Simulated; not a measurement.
# Ga3Ir: what a guessed cell relaxes into

The task: take a trial cell of Ga3Ir to zero force and stress.

Method: DFT PBE, scalar-relativistic, plane waves, PAW.

### Step 1. Starting point

Symmetry: Fm-3m, No. 225, cubic system. The conventional cell has a = 6.538 Å, b = 6.538 Å, c = 6.538 Å, α = 90.00°, β = 90.00°, γ = 90.00°. Ga (site symmetry -43m) has 4 Ga at 2.83 Å and 4 Ir at 2.83 Å as nearest neighbours. Around Ga (site symmetry m-3m) lie 8 Ga at 2.83 Å. Ir (site symmetry m-3m) has 8 Ga at 2.83 Å as nearest neighbours.

Coordinates:

```xyz
4
Lattice="0.0000 3.2692 3.2692 3.2692 0.0000 3.2692 3.2692 3.2692 0.0000" Properties=species:S:1:pos:R:3 pbc="T T T"
Ga    1.6346    1.6346    1.6346
Ga    4.9038    4.9038    4.9038
Ga    3.2692    3.2692    3.2692
Ir    0.0000    0.0000    0.0000
```

A structure generator made this guess: species swapped into a database cell of RbTl3 (Fm-3m, No. 225), with Ir on the Rb sites and Ga on the Tl sites. The dimensions are guesses.

### Step 2. Probe: one point on a coarse mesh

File input.yaml:

```yaml
crystal:
  lattice:
    - [0.0, 3.26921889, 3.26921889]
    - [3.26921889, 0.0, 3.26921889]
    - [3.26921889, 3.26921889, 0.0]
  atoms:
    - { symbol: Ga, position: [0.25, 0.25, 0.25] }
    - { symbol: Ga, position: [0.75, 0.75, 0.75] }
    - { symbol: Ga, position: [0.5, 0.5, 0.5] }
    - { symbol: Ir, position: [0.0, 0.0, 0.0] }
basis:
  ecutwfc: 420
kpoints:
  mp_grid: { grid: [4, 4, 4] }
hamiltonian:
  xc: pbe
scf:
  occupations: { method: gaussian, width: 0.1 }
  lower_state_search: "off"
output:
  forces: true
  stress: true
  eigenvalues: true
```

Run with:

```console
dft run input.yaml --threads 1 --pin off --max-ram 2560MiB --backend cpu --events-out ev --progress --plain --runs-dir out
```

What it wrote, cut to the lines that bear on the results:

```text
Warning: RAYON_NUM_THREADS=1 ignored (pool sized by the plan → 1); use --threads N
[...]
Pseudopotentials: kind: paw
Pseudopotential: Ga, paw, valence charge 13, recommended cutoff 420 eV (normal), Ga.paw
Pseudopotential: Ir, paw, valence charge 17, recommended cutoff 420 eV (normal), Ir.paw
Functional definition: PBE
[...]
Crystal: 4 atoms, lattice volume = 69.881 Å³
Basis set: ecut = 420 eV, 1363 PW (Γ), exchange–correlation on 64×64×64 points (8 copies of the dense FFT grid, shifted against one another)
Bands: 34, of which v1, the nominal top of the filled ones, is band 28 counted from 1 (27 counted from 0)
Symmetry: 48 space group operations
Space group: Fm-3m (ITA 225), of the structure as read, at distance tolerance 4.1e-5 Å
[...]
SCF converged after 7 iterations
Free energy (F): -23284.064842 eV
[...]
E sigma→0 (E₀):  -23284.052480 eV
Entropy (-TS):   -0.024724 eV (-6.181 meV/atom)
Fermi energy:    12.603543 eV
[...]
--- Forces (eV/Å), atoms counted from 1 ---
  atom   1  Ga     0.00000000     0.00000000    -0.00000000
  atom   2  Ga     0.00000000     0.00000000    -0.00000000
  atom   3  Ga     0.00000000     0.00000000     0.00000000
  atom   4  Ir    -0.00000000    -0.00000000    -0.00000000
[...]
--- Stress (GPa, compression-positive) ---
       -8.449817       0.000000      -0.000000
        0.000000      -8.449817      -0.000000
       -0.000000      -0.000000      -8.449817
  P = ⅓ Tr σ = -8.4498 GPa (-84.498 kbar)
--- Band table (eV; the first three rows and the last of 8) ---
[...]
```

It took 1.2 s on 1 thread of AMD EPYC 7R43 (Zen 3), shared host; peak memory 0.37 GiB.

The probe gives pressure -8.4 GPa, largest force 0.00 eV/Å, gap on this mesh none (metal). A cheap, loose relaxation comes first.

### Step 3. A loose first relaxation

Edit input.yaml of step 2 so:

```diff
@@ -23 +23,6 @@
   eigenvalues: true
+relax:
+  adjacent_minimum: "off"
+  f_tol: 0.04
+  max_steps: 70
+  cell: { stress_tol: 0.4 }
```

Run with:

```console
dft run input.yaml --threads 1 --pin off --max-ram 2560MiB --backend cpu --events-out ev --progress --plain --runs-dir out
```

What it wrote:

```text
Warning: RAYON_NUM_THREADS=1 ignored (pool sized by the plan → 1); use --threads N
Engine: dft, x86_64-unknown-linux-gnu
[... 4 set-up lines as earlier in the session ...]
  parameter kappa = 0.804
  parameter beta = 0.06672455060314922
  exchange = pbe_x(kappa = kappa, mu = beta*pi^2/3)
  correlation = pbe_c(beta = beta)
Crystal: 4 atoms, lattice volume = 69.881 Å³
Basis set: ecut = 420 eV, 1363 PW (Γ), exchange–correlation on 64×64×64 points (8 copies of the dense FFT grid, shifted against one another)
Bands: 34, of which v1, the nominal top of the filled ones, is band 28 counted from 1 (27 counted from 0)
[... 2 set-up lines as earlier in the session ...]
k-points: 8 of 64
Non-local potential: Ga, projectors of the file, l = 0: 2, l = 1: 2, l = 2: 3, l = 3: 1
Non-local potential: Ir, projectors of the file, l = 0: 3, l = 1: 2, l = 2: 2, l = 3: 1
PAW form: soft (Blöchl's): semilocal exchange-correlation on the pseudo side does not see the compensation charge
PAW one-centre angular grid: Ga, 590 points (default); XC on 64 Gauss nodes
PAW one-centre angular grid: Ir, 590 points (default); XC on 64 Gauss nodes
Initial density: superposition of atomic densities (neutral atoms: chi_scale 0, normalization atom), corrected by the library's trained network
Initial wavefunctions: pseudopotential atomic-orbital guess
Functional: x = pbe(κ = 0.804, μ = 0.2195149727645171), c = pbe(β = 0.06672455060314922)
SCF iter   1: F=—  HF=-23284.070297 eV  |F-HF|=—  |Δ(HF+E_count)|=         —  Δρ=6.07e-3  dr2=3.98e-2  ethr=1.77e-3  ⟨swp⟩=5.1  Hψ=914  notcnv=0
preconditioner: auto → Kerker (q_TF=auto, 2.629 Å⁻¹)  [metal: Δε(μ)=0.080 eV  Ē_g=14.018 eV  σ=0.100 eV  W_gap=0.43  n_scr=14 (ndim 8)  ℏωp=30.8 eV  f_vac=0.000  D(μ)=4.83/eV (n_scr^D=58)]
SCF iter   2: F=—  HF=-23284.066372 eV  |F-HF|=—  |Δ(HF+E_count)|=   3.93e-3  Δρ=2.91e-3  dr2=9.38e-3  ethr=7.11e-5  ⟨swp⟩=1.0  Hψ=336  notcnv=0
SCF iter   3: F=—  HF=-23284.065017 eV  |F-HF|=—  |Δ(HF+E_count)|=   1.36e-3  Δρ=6.53e-4  dr2=4.55e-4  ethr=1.68e-5  ⟨swp⟩=2.0  Hψ=303  notcnv=0
SCF iter   4: F=—  HF=-23284.064907 eV  |F-HF|=—  |Δ(HF+E_count)|=   1.10e-4  Δρ=3.24e-4  dr2=9.35e-5  ethr=8.13e-7  ⟨swp⟩=2.0  Hψ=441  notcnv=0
SCF iter   5: F=—  HF=-23284.064844 eV  |F-HF|=—  |Δ(HF+E_count)|=   6.35e-5  Δρ=8.33e-5  dr2=8.33e-6  ethr=1.67e-7  ⟨swp⟩=2.0  Hψ=434  notcnv=0
SCF iter   6: F=—  HF=-23284.064842 eV  |F-HF|=—  |Δ(HF+E_count)|=   1.94e-6  Δρ=1.84e-5  dr2=3.17e-7  ethr=1.49e-8  ⟨swp⟩=2.8  Hψ=485  notcnv=0
SCF iter   7: F=-23284.064842 eV  HF=-23284.064842 eV  |F-HF|=7.75e-8  |Δ(HF+E_count)|=   2.66e-8  Δρ=6.80e-6  dr2=3.06e-8  ethr=1.79e-10  ⟨swp⟩=7.0  Hψ=1092  notcnv=0
SCF 1 converged in 7 iterations: F = -23284.064842 eV  dr2 = 3.06e-8
relax step   1: F+E_penalty+E_count = -23284.06484170 eV  Δ(F+E_penalty+E_count) = +0.000e0 eV  max|allowed force component| = 1.388e-17 eV/Å  Δτ_max = 0.0000 Å  P = -8.450 GPa  Ω = 69.881 Å³  (7 SCF iters, dr2 threshold 1.00e-7 eV, accepted)
Crystal: 4 atoms, lattice volume = 60.349 Å³
Basis set: ecut = 420 eV, 1243 PW (Γ), exchange–correlation on 64×64×64 points (8 copies of the dense FFT grid, shifted against one another)
Initial density: handed on by an earlier stage of this run
Initial wavefunctions: those handed on with the density
iter 1 solved again at ethr=3.57e-5 eV; its pass at ethr=3.10e-3 eV (dr2=2.00e-2 eV) is discarded
SCF iter   1: F=—  HF=-23284.179859 eV  |F-HF|=—  |Δ(HF+E_count)|=         —  Δρ=6.18e-3  dr2=2.10e-2  ethr=3.57e-5  ⟨swp⟩=1.8  Hψ=1332  notcnv=0
preconditioner: auto → none  [insulator: Δε(μ)=0.264 eV  Ē_g=14.760 eV  σ=0.100 eV  W_gap=0.51  n_scr=14 (ndim 8)  ℏωp=33.1 eV  f_vac=0.000  D(μ)=4.06/eV (n_scr^D=50)  ε∞_Penn≈6.0]
SCF iter   2: F=—  HF=-23284.174577 eV  |F-HF|=—  |Δ(HF+E_count)|=   5.28e-3  Δρ=2.32e-3  dr2=1.82e-3  ethr=3.57e-5  ⟨swp⟩=2.2  Hψ=365  notcnv=0
SCF iter   3: F=—  HF=-23284.174290 eV  |F-HF|=—  |Δ(HF+E_count)|=   2.87e-4  Δρ=5.15e-4  dr2=8.78e-5  ethr=3.25e-6  ⟨swp⟩=2.0  Hψ=459  notcnv=0
SCF iter   4: F=—  HF=-23284.174259 eV  |F-HF|=—  |Δ(HF+E_count)|=   3.06e-5  Δρ=2.59e-4  dr2=1.82e-5  ethr=1.57e-7  ⟨swp⟩=2.0  Hψ=467  notcnv=0
iter 5 did not close the SCF: its close was put off for the readings that it lacked (scf_convergence_deferred on its scf_iter line)
SCF iter   5: F=-23284.174255 eV  HF=-23284.174255 eV  |F-HF|=2.19e-7  |Δ(HF+E_count)|=   4.34e-6  Δρ=2.63e-5  dr2=3.32e-7  ethr=3.25e-8  ⟨swp⟩=2.0  Hψ=448  notcnv=0
SCF iter   6: F=-23284.174255 eV  HF=-23284.174255 eV  |F-HF|=4.74e-8  |Δ(HF+E_count)|=   4.47e-8  Δρ=8.39e-6  dr2=2.05e-8  ethr=5.93e-10  ⟨swp⟩=3.1  Hψ=1042  notcnv=0
SCF 2 converged in 6 iterations: F = -23284.174255 eV  dr2 = 2.05e-8
relax step   2: F+E_penalty+E_count = -23284.17425502 eV  Δ(F+E_penalty+E_count) = -1.094e-1 eV  max|allowed force component| = 2.660e-17 eV/Å  Δτ_max = 0.0000 Å  P = +7.414 GPa  Ω = 60.349 Å³  energy of the carried Pulay correction = +3.603e-3 eV  (6 SCF iters, dr2 threshold 4.00e-7 eV, accepted)
Crystal: 4 atoms, lattice volume = 64.458 Å³
iter 1 solved again at ethr=8.06e-6 eV; its pass at ethr=3.10e-3 eV (dr2=4.52e-3 eV) is discarded
SCF iter   1: F=—  HF=-23284.244892 eV  |F-HF|=—  |Δ(HF+E_count)|=         —  Δρ=2.75e-3  dr2=4.75e-3  ethr=8.06e-6  ⟨swp⟩=1.9  Hψ=1298  notcnv=0
preconditioner: auto → Kerker (q_TF=auto, 2.665 Å⁻¹)  [metal: Δε(μ)=0.059 eV  Ē_g=14.451 eV  σ=0.100 eV  W_gap=0.32  n_scr=14 (ndim 8)  ℏωp=32.0 eV  f_vac=0.000  D(μ)=4.04/eV (n_scr^D=50)]
SCF iter   2: F=—  HF=-23284.244020 eV  |F-HF|=—  |Δ(HF+E_count)|=   8.71e-4  Δρ=1.19e-3  dr2=9.27e-4  ethr=8.06e-6  ⟨swp⟩=2.0  Hψ=312  notcnv=0
SCF iter   3: F=—  HF=-23284.243879 eV  |F-HF|=—  |Δ(HF+E_count)|=   1.41e-4  Δρ=6.90e-4  dr2=3.31e-4  ethr=1.66e-6  ⟨swp⟩=1.0  Hψ=272  notcnv=0
SCF iter   4: F=—  HF=-23284.243795 eV  |F-HF|=—  |Δ(HF+E_count)|=   8.47e-5  Δρ=1.20e-4  dr2=6.90e-6  ethr=5.90e-7  ⟨swp⟩=3.0  Hψ=497  notcnv=0
SCF iter   5: F=—  HF=-23284.243789 eV  |F-HF|=—  |Δ(HF+E_count)|=   5.75e-6  Δρ=6.50e-5  dr2=1.24e-6  ethr=1.23e-8  ⟨swp⟩=2.0  Hψ=454  notcnv=0
SCF iter   6: F=-23284.243790 eV  HF=-23284.243790 eV  |F-HF|=1.54e-8  |Δ(HF+E_count)|=   8.95e-7  Δρ=1.68e-5  dr2=8.68e-8  ethr=7.14e-10  ⟨swp⟩=5.0  Hψ=1192  notcnv=0
SCF 3 converged in 6 iterations: F = -23284.243790 eV  dr2 = 8.68e-8
relax step   3: F+E_penalty+E_count = -23284.24378993 eV  Δ(F+E_penalty+E_count) = -6.953e-2 eV  max|allowed force component| = 1.677e-17 eV/Å  Δτ_max = 0.0000 Å  P = -1.296 GPa  Ω = 64.458 Å³  energy of the carried Pulay correction = +1.987e-3 eV  (6 SCF iters, dr2 threshold 4.00e-7 eV, accepted)
Crystal: 4 atoms, lattice volume = 63.744 Å³
iter 1 solved again at ethr=2.25e-7 eV; its pass at ethr=3.10e-3 eV (dr2=1.26e-4 eV) is discarded
SCF iter   1: F=—  HF=-23284.247058 eV  |F-HF|=—  |Δ(HF+E_count)|=         —  Δρ=4.74e-4  dr2=1.38e-4  ethr=2.25e-7  ⟨swp⟩=2.4  Hψ=1212  notcnv=0
preconditioner: auto → Kerker (q_TF=auto, 2.670 Å⁻¹)  [metal: Δε(μ)=0.050 eV  Ē_g=14.491 eV  σ=0.100 eV  W_gap=0.27  n_scr=14 (ndim 8)  ℏωp=32.2 eV  f_vac=0.000  D(μ)=4.05/eV (n_scr^D=50)]
SCF iter   2: F=—  HF=-23284.247031 eV  |F-HF|=—  |Δ(HF+E_count)|=   2.70e-5  Δρ=1.98e-4  dr2=2.42e-5  ethr=2.25e-7  ⟨swp⟩=2.0  Hψ=316  notcnv=0
SCF iter   3: F=—  HF=-23284.247027 eV  |F-HF|=—  |Δ(HF+E_count)|=   3.58e-6  Δρ=1.16e-4  dr2=9.16e-6  ethr=4.32e-8  ⟨swp⟩=1.0  Hψ=272  notcnv=0
SCF iter   4: F=—  HF=-23284.247025 eV  |F-HF|=—  |Δ(HF+E_count)|=   2.51e-6  Δρ=2.12e-5  dr2=1.91e-7  ethr=7.14e-10  ⟨swp⟩=3.1  Hψ=1139  notcnv=0
SCF iter   5: F=-23284.247024 eV  HF=-23284.247024 eV  |F-HF|=2.76e-9  |Δ(HF+E_count)|=   1.59e-7  Δρ=9.51e-6  dr2=2.90e-8  ethr=3.41e-10  ⟨swp⟩=5.0  Hψ=1084  notcnv=0
SCF 4 converged in 5 iterations: F = -23284.247024 eV  dr2 = 2.90e-8
relax step   4: F+E_penalty+E_count = -23284.24702437 eV  Δ(F+E_penalty+E_count) = -3.234e-3 eV  max|allowed force component| = 3.123e-17 eV/Å  Δτ_max = 0.0000 Å  P = -0.018 GPa  Ω = 63.744 Å³  energy of the carried Pulay correction = +2.260e-3 eV  (5 SCF iters, dr2 threshold 4.00e-7 eV, accepted)
Basis set: ecut = 420 eV, 1243 PW (Γ), exchange–correlation on 60×60×60 points (8 copies of the dense FFT grid, shifted against one another)
Initial wavefunctions: pseudopotential atomic-orbital guess (no wavefunctions were taken with the density)
iter 1 solved again at ethr=2.12e-8 eV; its pass at ethr=3.10e-3 eV (dr2=1.19e-5 eV) is discarded
SCF iter   1: F=—  HF=-23284.244230 eV  |F-HF|=—  |Δ(HF+E_count)|=         —  Δρ=1.96e-4  dr2=6.03e-6  ethr=2.12e-8  ⟨swp⟩=3.0  Hψ=1718  notcnv=0
preconditioner: auto → Kerker (q_TF=auto, 2.670 Å⁻¹)  [metal: Δε(μ)=0.052 eV  Ē_g=14.494 eV  σ=0.100 eV  W_gap=0.28  n_scr=14 (ndim 8)  ℏωp=32.2 eV  f_vac=0.000  D(μ)=4.04/eV (n_scr^D=50)]
SCF iter   2: F=—  HF=-23284.244236 eV  |F-HF|=—  |Δ(HF+E_count)|=   6.69e-6  Δρ=1.67e-4  dr2=7.39e-6  ethr=1.08e-8  ⟨swp⟩=2.2  Hψ=448  notcnv=0
SCF iter   3: F=—  HF=-23284.244231 eV  |F-HF|=—  |Δ(HF+E_count)|=   5.11e-6  Δρ=5.41e-5  dr2=8.13e-7  ethr=1.08e-8  ⟨swp⟩=2.0  Hψ=445  notcnv=0
SCF iter   4: F=—  HF=-23284.244231 eV  |F-HF|=—  |Δ(HF+E_count)|=   5.35e-7  Δρ=1.00e-5  dr2=7.44e-8  ethr=1.45e-9  ⟨swp⟩=2.1  Hψ=462  notcnv=0
SCF iter   5: F=—  HF=-23284.244231 eV  |F-HF|=—  |Δ(HF+E_count)|=   4.40e-8  Δρ=4.45e-6  dr2=1.04e-8  ethr=1.33e-10  ⟨swp⟩=2.0  Hψ=462  notcnv=0
SCF iter   6: F=-23284.244231 eV  HF=-23284.244231 eV  |F-HF|=1.38e-10  |Δ(HF+E_count)|=   7.75e-9  Δρ=1.02e-6  dr2=4.08e-10  ethr=4.57e-12  ⟨swp⟩=4.0  Hψ=968  notcnv=0
SCF 5 converged in 6 iterations: F = -23284.244231 eV  dr2 = 4.08e-10
relax step   5: F+E_penalty+E_count = -23284.24423064 eV  Δ(F+E_penalty+E_count) = +2.794e-3 eV  max|allowed force component| = 2.313e-17 eV/Å  Δτ_max = 0.0000 Å  P = +0.002 GPa  Ω = 63.744 Å³  stress off target by 2.22e-3 GPa  SCF on the basis re-selected at this cell (its energy is not comparable with the rows above)  (6 SCF iters)
basis re-selected at this cell: Δ(F+E_penalty+E_count) = +2.794e-3 eV, ΔP = +0.020 GPa vs the last step (what re-selecting the basis moved, of the pressure what is left beyond the Pulay correction that the steps carried, after the strain that the cell walked since its last selection, with what the two solves' SCF thresholds leave and, on support functions, any second-order correction that the steps lacked; it is no measure of the basis error at this ecutwfc). The dense FFT grid was sized anew with the basis: this SCF ran on 30×30×30 points, the steps before it on 32×32×32, so part of this shift can come from that change (see relax.cell in the input reference). This SCF's stress stands 2.22e-3 GPa from its target on what of the cell is left free (relax.cell.stress_tol is 4.00e-1 GPa) and its largest allowed force component is 2.31e-17 eV/Å (relax.f_tol is 4.00e-2 eV/Å): within both
SCF converged after 6 iterations
Free energy (F): -23284.244231 eV
Harris-Foulkes:  -23284.244231 eV  (|F-HF|=1.38e-10)
Internal energy: -23284.224018 eV  (E = F + TS)
E sigma→0 (E₀):  -23284.234124 eV
Entropy (-TS):   -0.020213 eV (-5.053 meV/atom)
Fermi energy:    14.393072 eV
--- Per-component energies (eV) ---
  E_band       = -180.284067
  E_kinetic    = 970.745803
  E_local      = -6255.677100  (includes V_loc(G=0)·N_el)
  E_nonlocal   = 1346.053164
  E_hartree    = 2847.263007
  E_xc         = -476.062352
  E_vxc        = -474.881990  (∫ρ·V_xc dr)
  E_paw        = -15187.249719  (= ΣΔE_a)
  E_vpaw       = -1461.050492  (= ΣTr[D̂ρ^β])
  E_aug_tail   = -0.000270  (compensation charges beyond the density's cutoff)
  E_ewald      = -6529.296550
  E_smearing   = -0.020213  (= −TS)
  E_closure    = -0.000000  (closes the sum)
  Σ components = -23284.244231   (vs F -23284.244231, Δ=0.00e0)
--- Forces (eV/Å), atoms counted from 1 ---
  atom   1  Ga    -0.00000000    -0.00000000    -0.00000000
  atom   2  Ga     0.00000000     0.00000000     0.00000000
  atom   3  Ga     0.00000000    -0.00000000     0.00000000
  atom   4  Ir    -0.00000000     0.00000000     0.00000000
  max |Σ_I F_I| component: 1.85e-17 eV/Å
--- Stress (GPa, compression-positive) ---
        0.002221      -0.000000       0.000000
       -0.000000       0.002221      -0.000000
        0.000000      -0.000000       0.002221
  P = ⅓ Tr σ = 0.0022 GPa (0.022 kbar)
--- Band table (eV; the first three rows and the last of 8) ---
  k-point 0: bands = ["-76.9963", "-33.9141", "-33.9141", "-33.9141", "-0.6875", "-0.6875", "-0.6253", "-0.6253", "-0.6253", "-0.5075", "-0.5075", "-0.5075", "-0.3502", "-0.3502", "-0.3017", "-0.3017", "-0.3017", "-0.2897", "-0.2897", "2.7153", "10.6766", "10.6766", "10.6766", "12.3778", "12.3778", "12.8027", "14.7805", "15.1137", "15.1137", "15.1137", "18.4369", "18.4369", "18.4369", "18.4762"]
  k-point 1: bands = ["-76.9963", "-33.9149", "-33.9142", "-33.9142", "-0.6568", "-0.6537", "-0.6537", "-0.6382", "-0.6382", "-0.4789", "-0.4789", "-0.4392", "-0.3682", "-0.3682", "-0.3528", "-0.3339", "-0.3339", "-0.2775", "-0.2775", "3.4748", "8.6255", "10.7435", "10.7435", "12.0300", "12.0300", "12.3864", "13.8537", "15.7247", "15.8218", "15.8218", "16.6274", "16.6274", "18.0950", "20.1453"]
  k-point 2: bands = ["-76.9963", "-33.9156", "-33.9143", "-33.9143", "-0.6744", "-0.6744", "-0.6407", "-0.5719", "-0.5719", "-0.4534", "-0.4528", "-0.4528", "-0.4171", "-0.4171", "-0.3740", "-0.3471", "-0.3471", "-0.2752", "-0.2752", "5.5516", "5.7495", "10.5480", "10.5480", "11.9486", "12.4406", "12.4406", "12.4516", "14.8081", "14.8081", "16.8129", "16.8129", "17.1186", "20.9160", "21.4514"]
  k-point 7: bands = ["-76.9963", "-33.9152", "-33.9152", "-33.9147", "-0.6746", "-0.6700", "-0.6700", "-0.6122", "-0.5586", "-0.4712", "-0.4712", "-0.4448", "-0.4108", "-0.3866", "-0.3619", "-0.3619", "-0.3080", "-0.3080", "-0.2426", "6.9429", "7.2875", "7.2875", "8.8150", "12.0958", "12.0958", "12.3922", "12.4920", "13.5428", "16.6918", "17.2426", "17.2426", "18.0003", "21.2183", "22.8854"]
--- Relaxed structure (4 steps of the walk, 4 accepted, 1 SCFs on fresh bases) ---
  F+E_penalty+E_count = -23284.24423064 eV   max|allowed force component| = 2.313e-17 eV/Å   (the final SCF, on the basis selected at the relaxed cell)
  cell:  # Å, volume = 63.7437 Å³
    - [6.751367831053373e-34, 3.170558003342093, 3.170558003342093]
    - [3.170558003342093, 1.6177806316976785e-33, 3.170558003342093]
    - [3.170558003342093, 3.170558003342093, -1.6559959106910668e-34]
  atoms:
    - { symbol: Ga, position: [0.25, 0.25, 0.25] }
    - { symbol: Ga, position: [0.75, 0.75, 0.75] }
    - { symbol: Ga, position: [0.5, 0.5, 0.5] }
    - { symbol: Ir, position: [-3.09838940987084e-33, 3.573321093505558e-33, 1.923889454452449e-33] }
```

Wall time 5.5 s (1 thread of AMD EPYC 7R43 (Zen 3), shared host); peak memory 0.39 GiB.

The steps of the relaxation:

| step | energy from step 1 (eV/cell) | largest force component (eV/Å) | pressure (GPa) | volume (Å³) |
| --- | --- | --- | --- | --- |
| 1 | 0.0000 | 0.0000 | -8.45 | 69.88 |
| 2 | -0.1094 | 0.0000 | 7.41 | 60.35 |
| 3 | -0.1789 | 0.0000 | -1.30 | 64.46 |
| 4 | -0.1822 | 0.0000 | -0.02 | 63.74 |
| 5 | -0.1794 | 0.0000 | 0.00 | 63.74 |

Step 1 is the start. Step 5 repeats the geometry before it on a plane-wave basis chosen anew for that cell, so its energy need not be comparable with the rows above.

Lengths and angles in the start's conventional setting:

|  | before | after | change |
| --- | --- | --- | --- |
| a (Å) | 6.538 | 6.341 | -3.0 % |
| b (Å) | 6.538 | 6.341 | -3.0 % |
| c (Å) | 6.538 | 6.341 | -3.0 % |
| volume (Å³/atom) | 17.47 | 15.94 | -8.8 % |
| shortest distance (Å) | 2.831 | 2.746 | -3.0 % |
| space group (0.01 Å) | Fm-3m | Fm-3m | same |

The run keeps the 48 symmetry operations of the start, so it could not have lowered the symmetry.

### Step 4. Coarse relaxation, continued

The end of the coarse run is made exact in the group found at a tolerance of 0.06 Å and reduced to its primitive cell.

Edit input.yaml of step 3 so:

```diff
@@ -2,5 +2,5 @@
   lattice:
-    - [0.0, 3.26921889, 3.26921889]
-    - [3.26921889, 0.0, 3.26921889]
-    - [3.26921889, 3.26921889, 0.0]
+    - [0.0, 3.1705580033, 3.1705580033]
+    - [3.1705580033, 0.0, 3.1705580033]
+    - [3.1705580033, 3.1705580033, 0.0]
   atoms:
@@ -13,3 +13,3 @@
 kpoints:
-  mp_grid: { grid: [4, 4, 4] }
+  mp_grid: { grid: [6, 6, 6] }
 hamiltonian:
```

Run with:

```console
dft run input.yaml --threads 1 --pin off --max-ram 2560MiB --backend cpu --events-out ev --progress --plain --runs-dir out
```

What it wrote, cut to the lines that bear on the results:

```text
Warning: RAYON_NUM_THREADS=1 ignored (pool sized by the plan → 1); use --threads N
[...]
[... 4 set-up lines as earlier in the session ...]
[...]
Crystal: 4 atoms, lattice volume = 63.744 Å³
[...]
  F+E_penalty+E_count = -23284.29189010 eV   max|allowed force component| = 4.626e-18 eV/Å   (the final SCF, on the basis selected at the relaxed cell)
  cell:  # Å, volume = 63.7437 Å³
    - [0.0, 3.1705580033, 3.1705580033]
    - [3.1705580033, 0.0, 3.1705580033]
    - [3.1705580033, 3.1705580033, 0.0]
  atoms:
    - { symbol: Ga, position: [0.25, 0.25, 0.25] }
    - { symbol: Ga, position: [0.75, 0.75, 0.75] }
    - { symbol: Ga, position: [0.5, 0.5, 0.5] }
    - { symbol: Ir, position: [0.0, 0.0, 0.0] }
```

Wall time 3.6 s (1 thread of AMD EPYC 7R43 (Zen 3), shared host); peak memory 0.39 GiB.

Relaxation path:

| step | energy from step 1 (eV/cell) | largest force component (eV/Å) | pressure (GPa) | volume (Å³) |
| --- | --- | --- | --- | --- |
| 1 | 0.0000 | 0.0000 | -0.37 | 63.74 |
| 2 | 0.0000 | 0.0000 | -0.37 | 63.74 |

Step 1 is the start. Step 2 repeats the geometry before it on a plane-wave basis chosen anew for that cell, so its energy need not be comparable with the rows above.

Lengths and angles in the start's conventional setting:

|  | before | after | change |
| --- | --- | --- | --- |
| a (Å) | 6.341 | 6.341 | 0.0 % |
| b (Å) | 6.341 | 6.341 | 0.0 % |
| c (Å) | 6.341 | 6.341 | 0.0 % |
| volume (Å³/atom) | 15.94 | 15.94 | 0.0 % |
| shortest distance (Å) | 2.746 | 2.746 | 0.0 % |
| space group (0.01 Å) | Fm-3m | Fm-3m | same |

Forces and stress were held to the start's 48 operations: a distortion of lower symmetry was not tested.

[end of part 1 of 2]
